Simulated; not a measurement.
Molecular dynamics of Ba2LaCu3O7

The input (input.yaml):

```yaml
accuracy: low
crystal:
  lattice:
    - [-3.951153, -4.018361, 0.0]
    - [3.951153, -4.018361, 0.0]
    - [0.0, 0.0, 12.019934]
  atoms:
    - { symbol: Ba, position: [0.45521513, 0.5839447, 0.12485372] }
    - { symbol: Ba, position: [0.45298058, 0.57436111, 0.78046664] }
    - { symbol: La, position: [0.47842135, 0.57837585, 0.45246463] }
    - { symbol: Cu, position: [-0.00557279, 0.56784083, 0.29450195] }
    - { symbol: Cu, position: [-0.04429301, 0.54740399, 0.62454281] }
    - { symbol: Cu, position: [-0.0131385, 0.56739981, -0.04601566] }
    - { symbol: O, position: [-0.02680463, 0.52815984, 0.814725] }
    - { symbol: O, position: [0.222177, 0.79219064, -0.05196821] }
    - { symbol: O, position: [0.22821125, 0.84118388, 0.32524988] }
    - { symbol: O, position: [0.21810655, 0.32315781, 0.61410959] }
    - { symbol: O, position: [-0.01620246, 0.58228119, 0.11872576] }
    - { symbol: O, position: [0.19144342, 0.80165754, 0.58541442] }
    - { symbol: O, position: [0.25394222, 0.32250359, 0.33471317] }
    - { symbol: Ba, position: [-0.03414034, 0.04196536, 0.1328742] }
    - { symbol: Ba, position: [-0.02185234, 0.05117118, 0.78012947] }
    - { symbol: La, position: [-0.04246303, 0.07557222, 0.45324383] }
    - { symbol: Cu, position: [0.50120285, 0.06318026, 0.2825013] }
    - { symbol: Cu, position: [0.44430621, 0.04864671, 0.59508633] }
    - { symbol: Cu, position: [0.47101444, 0.08697141, -0.04660199] }
    - { symbol: O, position: [0.48770487, 0.0699601, 0.80479571] }
    - { symbol: O, position: [0.7198096, 0.31071013, -0.03855059] }
    - { symbol: O, position: [0.76950632, 0.33270997, 0.32782749] }
    - { symbol: O, position: [0.70773912, 0.8151254, 0.57580185] }
    - { symbol: O, position: [0.48473205, 0.06848702, 0.10928464] }
    - { symbol: O, position: [0.69405286, 0.29295979, 0.57383885] }
    - { symbol: O, position: [0.73452268, 0.80391102, 0.31919524] }
basis:
  ecutwfc: 420.0
kpoints:
  mp_grid: { grid: [2, 2, 1] }
hamiltonian:
  xc: pbe
scf:
  occupations: { method: fermi_dirac, width: 0.05 }
  lower_state_search: "off"
md:
  timestep: 1.5
  n_steps: 380
  ensemble: nvt_langevin
  temperature: 910.0
  initial_velocities: maxwell_boltzmann
  seed: 247429
  friction: 0.005
```

Run as:

```bash
$ dft run input.yaml --threads 2 --pin off --max-ram 5120MiB --backend cpu --events-out ev --progress --plain --runs-dir out
```

It goes on from the last frame of an earlier run, with new velocities.

Output, in part (step lines):

```
md step     0: t =     0.00 fs  T =   875.0 K  F+E_penalty+E_count = -84003.49204153 eV  E_kin = 2.940665 eV  (12 SCF iters)
md step     1: t =     1.50 fs  T =   888.4 K  F+E_penalty+E_count = -84003.48278564 eV  E_kin = 2.985803 eV  (12 SCF iters)
md step     2: t =     3.00 fs  T =   935.9 K  F+E_penalty+E_count = -84003.48307969 eV  E_kin = 3.145478 eV  (12 SCF iters)
md step     3: t =     4.50 fs  T =   948.5 K  F+E_penalty+E_count = -84003.48091305 eV  E_kin = 3.187823 eV  (12 SCF iters)
md step     4: t =     6.00 fs  T =   971.7 K  F+E_penalty+E_count = -84003.47642942 eV  E_kin = 3.265784 eV  (12 SCF iters)
md step     5: t =     7.50 fs  T =   931.9 K  F+E_penalty+E_count = -84003.46352689 eV  E_kin = 3.131784 eV  (7 SCF iters)
md step     6: t =     9.00 fs  T =   927.0 K  F+E_penalty+E_count = -84003.43890630 eV  E_kin = 3.115417 eV  (8 SCF iters)
md step     7: t =    10.50 fs  T =   925.7 K  F+E_penalty+E_count = -84003.40581033 eV  E_kin = 3.111006 eV  (8 SCF iters)
[... lines left out ...]
md step   380: t =   570.00 fs  T =   685.2 K  F+E_penalty+E_count = -84002.74627451 eV  E_kin = 2.302773 eV  (12 SCF iters)
```

The steps, from the saved trajectory:

```tsv
time (fs)	T (K)	potential energy less start (eV)
0	875	0.000
18	816	0.323
36	604	1.250
54	691	1.056
72	740	1.142
90	935	0.404
108	794	0.856
126	909	0.325
144	749	0.772
162	733	0.871
180	734	0.514
198	864	0.317
216	624	0.728
234	824	0.294
252	871	-0.101
270	728	0.329
288	652	0.608
306	602	0.797
324	719	0.344
342	770	0.435
360	688	0.558
378	731	0.104
396	636	0.466
414	718	0.701
432	682	0.611
450	748	0.319
468	703	0.036
486	650	0.111
504	890	0.106
522	814	0.592
540	801	0.665
558	677	0.837
```

All steps were run. The mean temperature of the second half is 22 % below the set value. A run of 0.57 ps of so small a system gives no equilibrium averages. Limits of this set-up: coarse k mesh, low accuracy level.

Mean squared displacements from the first frame to the last, about the centre of mass: Ba 0.08 Å², La 0.03 Å², Cu 0.04 Å², O 0.13 Å².

Last frame:

```xyz
26
Lattice="-3.9512 -4.0184 0.0000 3.9512 -4.0184 0.0000 0.0000 0.0000 12.0199" Properties=species:S:1:pos:R:3
Ba 0.622 -4.020 1.909
Ba 0.560 -4.143 9.506
La 0.531 -4.188 5.917
Cu 2.559 -2.392 3.833
Cu 2.533 -2.143 7.672
Cu 2.725 -2.400 -0.192
O 2.619 -2.337 9.853
O 2.556 -4.188 0.150
O 2.669 -4.147 4.547
O 0.483 -1.949 7.315
O 2.715 -2.107 1.619
O 2.395 -3.989 7.453
O 0.661 -2.207 4.257
Ba 0.692 -0.442 1.839
Ba 0.564 -0.066 9.556
La 0.760 -0.064 5.809
Cu -1.369 -2.242 3.821
Cu -1.395 -2.057 7.630
Cu -1.482 -2.370 -0.322
O -1.196 -2.291 9.884
O -1.342 -4.321 -0.429
O -1.422 -4.033 4.368
O 0.532 -6.257 7.444
O -1.540 -2.598 1.526
O -1.361 -4.002 7.459
O 0.583 -5.897 3.923
```

The run took 28 min on 2 threads of Intel(R) Xeon(R) 6975P-C (Granite Rapids), on a shared host, peak memory 1.3 GiB.
